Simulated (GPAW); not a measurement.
# CoW3 (Pm-3m) in GPAW: settings compared

The runs below take CoW3 through relaxation of cell and atoms, with PBEsol, PBEsol+D3, PBEsol+D3(BJ), PBEsol+D3(BJ)+ATM, PBEsol+D4.

All numbers are computed with GPAW 26.7.0; they aren't measurements. Logs are shortened: lines on timing, memory, paths and dates and some standing lists are left out, and cuts for length are marked. The log counts tension as positive stress, the text compression.

### Step 1. The crystal as given

Symmetry: Pm-3m, No. 221, cubic system. The conventional cell has a = 3.907 Å, b = 3.907 Å, c = 3.907 Å, α = 90.00°, β = 90.00°, γ = 90.00°. W (site symmetry 4/mmm) is surrounded by 8 W at 2.76 Å and 4 Co at 2.76 Å. Around Co (site symmetry m-3m) lie 12 W at 2.76 Å.

The cell comes from a database or a generator and needn't be the stable form of this composition.

### Step 2. Relaxation of cell and atoms, PBEsol, collinear spin, ferromagnetic start

File run.py:

```python
from ase import Atoms
from ase.filters import FrechetCellFilter
from ase.io import write
from ase.optimize import BFGS
from gpaw import GPAW, PW, setup_paths

setup_paths.insert(0, '.')

atoms = Atoms(['W', 'W', 'W', 'Co'],
              cell=[[3.907351, 0.0, 0.0],
                    [0.0, 3.907351, 0.0],
                    [0.0, 0.0, 3.907351]],
              scaled_positions=[[0.5, 0.5, 0.0],
                                [0.5, 0.0, 0.5],
                                [0.0, 0.5, 0.5],
                                [0.0, 0.0, 0.0]],
              pbc=True)
atoms.set_initial_magnetic_moments([0.0, 0.0, 0.0, 2.0])

calc = GPAW(mode=PW(600),
            xc='PBEsol',
            kpts={'size': (5, 5, 5), 'gamma': True},
            occupations={'name': 'fermi-dirac', 'width': 0.05},
            nbands=46,
            convergence={'density': 1e-05, 'forces': 0.0001},
            maxiter=150,
            txt='gpaw.txt')
atoms.calc = calc
opt = BFGS(FrechetCellFilter(atoms), trajectory='relax.traj', logfile='-')
done = opt.run(fmax=0.02, steps=60)
calc.write('gs.gpw')
write('result.traj', atoms)
print('Converged:', done)
print('Cell:', atoms.cell.cellpar().round(4))
print('Volume:', round(atoms.get_volume(), 4))
print(atoms.get_scaled_positions().round(5))
```

Potentials or basis: PAW data sets generated in the run's folder for this functional, pw.

Command:

```
> gpaw-setup -f PBEsol Co W
> OMP_NUM_THREADS=1 python run.py
```

gpaw.txt:

```text
__  _  _
 | _ |_)|_||  |
 |__||  | ||/\| - 26.7.0

Input parameters:
  mode=PW(ecut=600.0),
  convergence={'density': 1e-05, 'forces': 0.0001},
  kpts=MonkhorstPack(size=(5, 5, 5), gamma=True),
  maxiter=150,
  nbands=46,
  occupations=Occupations(name='fermi-dirac', width=0.05),
  xc=XC(name='PBEsol')

Diagonalizing LCAO Hamiltonian
Converting LCAO to pw mode
   .---------.
  /|         |
 * |         |
 | |         |
 |W|         |
 | .--W------.
 |/    W    /
 Co--------*

Atoms  # Å, Bohr magnetons
|   | symbol |        x |        y |        z |    initial magnetic moments |
|---|--------|----------|----------|----------|-----------------------------|
| 0 |      W | 1.953675 | 1.953675 | 0.000000 | ( 0.0000,  0.0000,  0.0000) |
| 1 |      W | 1.953675 | 0.000000 | 1.953675 | ( 0.0000,  0.0000,  0.0000) |
| 2 |      W | 0.000000 | 1.953675 | 1.953675 | ( 0.0000,  0.0000,  0.0000) |
| 3 |     Co | 0.000000 | 0.000000 | 0.000000 | ( 0.0000,  0.0000,  2.0000) |

Unit cell  # Å
| periodic |        x |        y |        z |  lengths |    angles |
|----------|----------|----------|----------|----------|-----------|
|      yes | 3.907351 | 0.000000 | 0.000000 | 3.907351 | 90.000000 |
|      yes | 0.000000 | 3.907351 | 0.000000 | 3.907351 | 90.000000 |
|      yes | 0.000000 | 0.000000 | 3.907351 | 3.907351 | 90.000000 |

Number of symmetries: 48
Symmetry operations  # r_c * U_cc + t_c -> r_c
|    | kind |            matrix            |
|----|------|------------------------------|
|  0 |  E   |  1, 0, 0,  0, 1, 0,  0, 0, 1 |
|  1 |  σ   |  1, 0, 0,  0, 1, 0,  0, 0,-1 |
|  2 |  σ   |  1, 0, 0,  0, 0, 1,  0, 1, 0 |
|  3 |  C4  |  1, 0, 0,  0, 0, 1,  0,-1, 0 |
|  4 |  C4  |  1, 0, 0,  0, 0,-1,  0, 1, 0 |
|  5 |  σ   |  1, 0, 0,  0, 0,-1,  0,-1, 0 |
|  6 |  σ   |  1, 0, 0,  0,-1, 0,  0, 0, 1 |
|  7 |  C2  |  1, 0, 0,  0,-1, 0,  0, 0,-1 |
|  8 |  σ   |  0, 1, 0,  1, 0, 0,  0, 0, 1 |
|  9 |  C2  |  0, 1, 0,  1, 0, 0,  0, 0,-1 |
| 10 |  C3  |  0, 1, 0,  0, 0, 1,  1, 0, 0 |
| 11 |  S6  |  0, 1, 0,  0, 0, 1, -1, 0, 0 |
| 12 |  S6  |  0, 1, 0,  0, 0,-1,  1, 0, 0 |
| 13 |  C3  |  0, 1, 0,  0, 0,-1, -1, 0, 0 |
[... 249 lines left out ...]
Forces  # eV/Ang
|        x |        y |        z |
|----------|----------|----------|
|  0.00000 |  0.00000 | -0.00000 |  # W    0
|  0.00000 | -0.00000 |  0.00000 |  # W    1
| -0.00000 |  0.00000 |  0.00000 |  # W    2
| -0.00000 | -0.00000 | -0.00000 |  # Co   3

Interpolating wave functions to new cell
   .---------.
  /|         |
 * |         |
 |W|         |
 | |  W      |
 | .---------.
 |/    W    /
 Co--------*

Atoms  # Å, Bohr magnetons
|   | symbol |         x |         y |         z |    initial magnetic moments |
|---|--------|-----------|-----------|-----------|-----------------------------|
| 0 |      W |  1.947099 |  1.947099 | -0.000000 | ( 0.0000,  0.0000,  0.0569) |
| 1 |      W |  1.947099 | -0.000000 |  1.947099 | ( 0.0000,  0.0000,  0.0569) |
| 2 |      W | -0.000000 |  1.947099 |  1.947099 | ( 0.0000,  0.0000,  0.0569) |
| 3 |     Co | -0.000000 | -0.000000 | -0.000000 | ( 0.0000,  0.0000,  0.8578) |

Unit cell  # Å
| periodic |        x |        y |        z |  lengths |    angles |
|----------|----------|----------|----------|----------|-----------|
|      yes | 3.894199 | 0.000000 | 0.000000 | 3.894199 | 90.000000 |
|      yes | 0.000000 | 3.894199 | 0.000000 | 3.894199 | 90.000000 |
|      yes | 0.000000 | 0.000000 | 3.894199 | 3.894199 | 90.000000 |

Number of symmetries: 48
Symmetry operations  # r_c * U_cc + t_c -> r_c
|    | kind |            matrix            |
|----|------|------------------------------|
|  0 |  E   |  1, 0, 0,  0, 1, 0,  0, 0, 1 |
|  1 |  σ   |  1, 0, 0,  0, 1, 0,  0, 0,-1 |
|  2 |  σ   |  1, 0, 0,  0, 0, 1,  0, 1, 0 |
|  3 |  C4  |  1, 0, 0,  0, 0, 1,  0,-1, 0 |
|  4 |  C4  |  1, 0, 0,  0, 0,-1,  0, 1, 0 |
|  5 |  σ   |  1, 0, 0,  0, 0,-1,  0,-1, 0 |
|  6 |  σ   |  1, 0, 0,  0,-1, 0,  0, 0, 1 |
|  7 |  C2  |  1, 0, 0,  0,-1, 0,  0, 0,-1 |
|  8 |  σ   |  0, 1, 0,  1, 0, 0,  0, 0, 1 |
|  9 |  C2  |  0, 1, 0,  1, 0, 0,  0, 0,-1 |
| 10 |  C3  |  0, 1, 0,  0, 0, 1,  1, 0, 0 |
| 11 |  S6  |  0, 1, 0,  0, 0, 1, -1, 0, 0 |
| 12 |  S6  |  0, 1, 0,  0, 0,-1,  1, 0, 0 |
| 13 |  C3  |  0, 1, 0,  0, 0,-1, -1, 0, 0 |
[... 241 lines left out ...]
Stress tensor  # eV/Ang^3
|        x |        y |        z |
|----------|----------|----------|
| 0.047478 | 0.000000 | 0.000000 |
| 0.000000 | 0.047478 | 0.000000 |
| 0.000000 | 0.000000 | 0.047478 |

Forces  # eV/Ang
|       x |       y |       z |
|---------|---------|---------|
| 0.00000 | 0.00000 | 0.00000 |  # W    0
| 0.00000 | 0.00000 | 0.00000 |  # W    1
| 0.00000 | 0.00000 | 0.00000 |  # W    2
| 0.00000 | 0.00000 | 0.00000 |  # Co   3

Interpolating wave functions to new cell

         W
            W
              W
       Co

Atoms  # Å, Bohr magnetons
|   | symbol |        x |         y |         z |    initial magnetic moments |
|---|--------|----------|-----------|-----------|-----------------------------|
| 0 |      W | 1.928265 |  1.928265 |  0.000000 | ( 0.0000,  0.0000,  0.0566) |
| 1 |      W | 1.928265 | -0.000000 |  1.928265 | ( 0.0000,  0.0000,  0.0566) |
| 2 |      W | 0.000000 |  1.928265 |  1.928265 | ( 0.0000,  0.0000,  0.0566) |
| 3 |     Co | 0.000000 |  0.000000 | -0.000000 | ( 0.0000,  0.0000,  0.8147) |

Unit cell  # Å
| periodic |         x |         y |         z |  lengths |    angles |
|----------|-----------|-----------|-----------|----------|-----------|
|      yes |  3.856529 |  0.000000 | -0.000000 | 3.856529 | 90.000000 |
|      yes | -0.000000 |  3.856529 |  0.000000 | 3.856529 | 90.000000 |
|      yes | -0.000000 | -0.000000 |  3.856529 | 3.856529 | 90.000000 |

Number of symmetries: 48
Symmetry operations  # r_c * U_cc + t_c -> r_c
|    | kind |            matrix            |
|----|------|------------------------------|
|  0 |  E   |  1, 0, 0,  0, 1, 0,  0, 0, 1 |
|  1 |  σ   |  1, 0, 0,  0, 1, 0,  0, 0,-1 |
|  2 |  σ   |  1, 0, 0,  0, 0, 1,  0, 1, 0 |
|  3 |  C4  |  1, 0, 0,  0, 0, 1,  0,-1, 0 |
|  4 |  C4  |  1, 0, 0,  0, 0,-1,  0, 1, 0 |
|  5 |  σ   |  1, 0, 0,  0, 0,-1,  0,-1, 0 |
|  6 |  σ   |  1, 0, 0,  0,-1, 0,  0, 0, 1 |
|  7 |  C2  |  1, 0, 0,  0,-1, 0,  0, 0,-1 |
|  8 |  σ   |  0, 1, 0,  1, 0, 0,  0, 0, 1 |
|  9 |  C2  |  0, 1, 0,  1, 0, 0,  0, 0,-1 |
| 10 |  C3  |  0, 1, 0,  0, 0, 1,  1, 0, 0 |
| 11 |  S6  |  0, 1, 0,  0, 0, 1, -1, 0, 0 |
| 12 |  S6  |  0, 1, 0,  0, 0,-1,  1, 0, 0 |
| 13 |  C3  |  0, 1, 0,  0, 0,-1, -1, 0, 0 |
[... 234 lines left out ...]
|         28 |        16.667 |     0.000 |        16.718 |     0.000 |
|         29 |        16.667 |     0.000 |        16.718 |     0.000 |
|        ... |               |           |               |           |
|         45 |        34.043 |     0.000 |        34.080 |     0.000 |

No gap
No difference between direct/indirect transitions

Stress tensor  # eV/Ang^3
|         x |         y |         z |
|-----------|-----------|-----------|
| -0.002799 |  0.000000 |  0.000000 |
|  0.000000 | -0.002799 |  0.000000 |
|  0.000000 |  0.000000 | -0.002799 |

Forces  # eV/Ang
|        x |        y |        z |
|----------|----------|----------|
|  0.00000 |  0.00000 | -0.00000 |  # W    0
|  0.00000 | -0.00000 |  0.00000 |  # W    1
| -0.00000 |  0.00000 |  0.00000 |  # W    2
|  0.00000 |  0.00000 |  0.00000 |  # Co   3

Interpolating wave functions to new cell

         W
            W
              W
       Co

Atoms  # Å, Bohr magnetons
|   | symbol |         x |        y |         z |    initial magnetic moments |
|---|--------|-----------|----------|-----------|-----------------------------|
| 0 |      W |  1.929280 | 1.929280 |  0.000000 | ( 0.0000,  0.0000,  0.0549) |
| 1 |      W |  1.929280 | 0.000000 |  1.929280 | ( 0.0000,  0.0000,  0.0549) |
| 2 |      W | -0.000000 | 1.929280 |  1.929280 | ( 0.0000,  0.0000,  0.0549) |
| 3 |     Co |  0.000000 | 0.000000 | -0.000000 | ( 0.0000,  0.0000,  0.6990) |

Unit cell  # Å
| periodic |         x |         y |         z |  lengths |    angles |
|----------|-----------|-----------|-----------|----------|-----------|
|      yes |  3.858560 | -0.000000 | -0.000000 | 3.858560 | 90.000000 |
|      yes | -0.000000 |  3.858560 |  0.000000 | 3.858560 | 90.000000 |
|      yes | -0.000000 |  0.000000 |  3.858560 | 3.858560 | 90.000000 |

Number of symmetries: 48
Symmetry operations  # r_c * U_cc + t_c -> r_c
|    | kind |            matrix            |
|----|------|------------------------------|
|  0 |  E   |  1, 0, 0,  0, 1, 0,  0, 0, 1 |
|  1 |  σ   |  1, 0, 0,  0, 1, 0,  0, 0,-1 |
|  2 |  σ   |  1, 0, 0,  0, 0, 1,  0, 1, 0 |
|  3 |  C4  |  1, 0, 0,  0, 0, 1,  0,-1, 0 |
|  4 |  C4  |  1, 0, 0,  0, 0,-1,  0, 1, 0 |
|  5 |  σ   |  1, 0, 0,  0, 0,-1,  0,-1, 0 |
|  6 |  σ   |  1, 0, 0,  0,-1, 0,  0, 0, 1 |
|  7 |  C2  |  1, 0, 0,  0,-1, 0,  0, 0,-1 |
|  8 |  σ   |  0, 1, 0,  1, 0, 0,  0, 0, 1 |
|  9 |  C2  |  0, 1, 0,  1, 0, 0,  0, 0,-1 |
| 10 |  C3  |  0, 1, 0,  0, 0, 1,  1, 0, 0 |
| 11 |  S6  |  0, 1, 0,  0, 0, 1, -1, 0, 0 |
| 12 |  S6  |  0, 1, 0,  0, 0,-1,  1, 0, 0 |
| 13 |  C3  |  0, 1, 0,  0, 0,-1, -1, 0, 0 |
[... 239 lines left out ...]
Stress tensor  # eV/Ang^3
|        x |        y |        z |
|----------|----------|----------|
| 0.000118 | 0.000000 | 0.000000 |
| 0.000000 | 0.000118 | 0.000000 |
| 0.000000 | 0.000000 | 0.000118 |

Forces  # eV/Ang
|        x |        y |       z |
|----------|----------|---------|
|  0.00000 |  0.00000 | 0.00000 |  # W    0
|  0.00000 |  0.00000 | 0.00000 |  # W    1
|  0.00000 | -0.00000 | 0.00000 |  # W    2
| -0.00000 |  0.00000 | 0.00000 |  # Co   3

# Writing to gs.gpw (mode='')
```

Run time: 3.9 min. Hardware: 1 thread of Arm Neoverse V1, shared host; peak memory 0.25 GiB.

What came out:

```
Free energy                            : -45.2121 eV
Relaxed volume                         : 14.36 Å³/atom
Relaxed cell                           : a = 3.859 Å, b = 3.859 Å, c = 3.859 Å, α = 90.00°, β = 90.00°, γ = 90.00°
Space group after relaxing (to 0.05 Å) : Pm-3m (No. 221)
Energy gained by relaxing              : 16.7 meV/atom
Ionic steps                            : 4
Pressure after relaxing                : 0.0 GPa
Band gap on the k mesh                 : none (metal or under the smearing width)
Net moment                             : 0.93 μB per cell
Site moments                           : W +0.06; Co +0.70 μB
```

The path:
```csv
step,energy change (eV),largest force (eV/Å),pressure (GPa),volume (Å³)
1,0.0000,0.0000,-10.14,59.66
2,-0.0316,0.0000,-7.61,59.05
3,-0.0665,0.0000,0.45,57.36
4,-0.0668,0.0000,-0.02,57.45
```

Final structure:
```
W Co
1.0
     3.85856    0.00000    0.00000
     0.00000    3.85856    0.00000
     0.00000    0.00000    3.85856
W Co
3 1
Cartesian
  1.9293 1.9293 0.0000
  1.9293 0.0000 1.9293
  0.0000 1.9293 1.9293
  0.0000 0.0000 0.0000
```

Caveat: each step starts from the last one's moments, so a moment once lost doesn't come back; the real-space grid changes only in steps as the cell moves.

### Step 3. Relaxation of cell and atoms, PBEsol+D3, collinear spin, ferromagnetic start

Edit run.py of step 2 so:

```diff
@@ -1,2 +1,3 @@
 from ase import Atoms
+from ase.calculators.mixing import SumCalculator
 from ase.filters import FrechetCellFilter
@@ -4,2 +5,3 @@
 from ase.optimize import BFGS
+from dftd3.ase import DFTD3
 from gpaw import GPAW, PW, setup_paths
@@ -27,3 +29,3 @@
             txt='gpaw.txt')
-atoms.calc = calc
+atoms.calc = SumCalculator([calc, DFTD3(method='pbesol', damping='d3zero')])
 opt = BFGS(FrechetCellFilter(atoms), trajectory='relax.traj', logfile='-')
```

Potentials or basis: PAW data sets generated in the run's folder for this functional, pw.

Command:

```
> gpaw-setup -f PBEsol Co W
> OMP_NUM_THREADS=1 python run.py
```

Wall time 4.1 min (1 thread of Arm Neoverse V1, shared host); peak memory 0.25 GiB.

The run converged. Its results:

- Free energy: -47.0443 eV
- Relaxed volume: 14.05 Å³/atom
- Relaxed cell: a = 3.831 Å, b = 3.831 Å, c = 3.831 Å, α = 90.00°, β = 90.00°, γ = 90.00°
- Space group after relaxing (to 0.05 Å): Pm-3m (No. 221)
- Energy gained by relaxing: 43.9 meV/atom
- Ionic steps: 4
- Pressure after relaxing: -0.1 GPa
- Band gap on the k mesh: none (metal or under the smearing width)
- Net moment: 0.85 μB per cell
- Site moments: W +0.05; Co +0.63 μB
- Dispersion energy per atom: -0.465 eV

The path:
```tsv
step	energy change (eV)	largest force (eV/Å)	pressure (GPa)	volume (Å³)
1	0.0000	0.0000	-16.19	59.66
2	-0.0827	0.0000	-12.27	58.70
3	-0.1742	0.0000	1.24	55.98
4	-0.1756	0.0000	-0.07	56.21
```

Final structure:
```xyz
4
Lattice="3.8307 0.0000 0.0000 0.0000 3.8307 0.0000 0.0000 0.0000 3.8307" Properties=species:S:1:pos:R:3 pbc="T T T"
W     1.9154    1.9154    0.0000
W     1.9154    0.0000    1.9154
W     0.0000    1.9154    1.9154
Co    0.0000    0.0000    0.0000
```

Levels at points of the mesh, in eV from the Fermi level:
Spin up:
| k point | band 22 | band 23 | band 24 | band 25 | band 26 | band 27 | band 28 | band 29 |
| --- | --- | --- | --- | --- | --- | --- | --- | --- |
| (0.00, 0.00, 0.00) | -1.36 | 0.11 | 0.11 | 2.98 | 2.98 | 2.98 | 3.20 | 3.20 |
Spin down:
| k point | band 22 | band 23 | band 24 | band 25 | band 26 | band 27 |
| --- | --- | --- | --- | --- | --- | --- |
| (0.00, 0.00, 0.00) | -1.01 | 0.71 | 0.71 | 3.18 | 3.18 | 3.18 |

Caveat: each step starts from the last one's moments, so a moment once lost doesn't come back; the real-space grid changes only in steps as the cell moves; pairwise dispersion overbinds metals, which lowers pressure and volume.

### Step 4. Relaxation of cell and atoms, PBEsol+D3(BJ), collinear spin, ferromagnetic start

Edit run.py of step 3 so:

```diff
@@ -29,3 +29,3 @@
             txt='gpaw.txt')
-atoms.calc = SumCalculator([calc, DFTD3(method='pbesol', damping='d3zero')])
+atoms.calc = SumCalculator([calc, DFTD3(method='pbesol', damping='d3bj')])
 opt = BFGS(FrechetCellFilter(atoms), trajectory='relax.traj', logfile='-')
```

Command:

```
> gpaw-setup -f PBEsol Co W
> OMP_NUM_THREADS=1 python run.py
```

Run time: 3.9 min. Hardware: 1 thread of Arm Neoverse V1, shared host; peak memory 0.25 GiB.

It converged, with:

- Free energy: -47.8938 eV
- Relaxed volume: 14.01 Å³/atom
- Relaxed cell: a = 3.827 Å, b = 3.827 Å, c = 3.827 Å, α = 90.00°, β = 90.00°, γ = 90.00°
- Space group after relaxing (to 0.05 Å): Pm-3m (No. 221)
- Energy gained by relaxing: 48.9 meV/atom
- Ionic steps: 4
- Pressure after relaxing: -0.1 GPa
- Band gap on the k mesh: none (metal or under the smearing width)
- Net moment: 0.83 μB per cell
- Site moments: W +0.05; Co +0.62 μB
- Dispersion energy per atom: -0.679 eV

The path:
| step | energy change (eV) | largest force (eV/Å) | pressure (GPa) | volume (Å³) |
| --- | --- | --- | --- | --- |
| 1 | 0.0000 | 0.0000 | -17.03 | 59.66 |
| 2 | -0.0917 | 0.0000 | -12.94 | 58.65 |
| 3 | -0.1938 | 0.0000 | 1.31 | 55.78 |
| 4 | -0.1955 | 0.0000 | -0.07 | 56.03 |

Final structure:
```cif
data_structure
_symmetry_space_group_name_H-M 'P 1'
_symmetry_Int_Tables_number 1
_cell_length_a 3.8265
_cell_length_b 3.8265
_cell_length_c 3.8265
_cell_angle_alpha 90.000
_cell_angle_beta 90.000
_cell_angle_gamma 90.000
_cell_volume 56.03
loop_
_atom_site_label
_atom_site_type_symbol
_atom_site_fract_x
_atom_site_fract_y
_atom_site_fract_z
_atom_site_occupancy
W1 W 0.50000 0.50000 0.00000 1
W2 W 0.50000 0.00000 0.50000 1
W3 W 0.00000 0.50000 0.50000 1
Co1 Co 0.00000 0.00000 0.00000 1
```

Levels at points of the mesh, in eV from the Fermi level:
Spin up:
```
           k point  band 22  band 23  band 24  band 25  band 26  band 27  band 28  band 29
(0.00, 0.00, 0.00)    -1.36     0.12     0.12     2.99     2.99     2.99     3.22     3.22
```
Spin down:
| k point | band 21 | band 22 | band 23 | band 24 | band 25 | band 26 | band 27 | band 28 |
| --- | --- | --- | --- | --- | --- | --- | --- | --- |
| (0.00, 0.00, 0.00) | -1.02 | -1.02 | 0.70 | 0.70 | 3.19 | 3.19 | 3.19 | 3.27 |

Caveat: each step starts from the last one's moments, so a moment once lost doesn't come back; the real-space grid changes only in steps as the cell moves; pairwise dispersion overbinds metals, which lowers pressure and volume.

(Continued in part 2 of 2.)
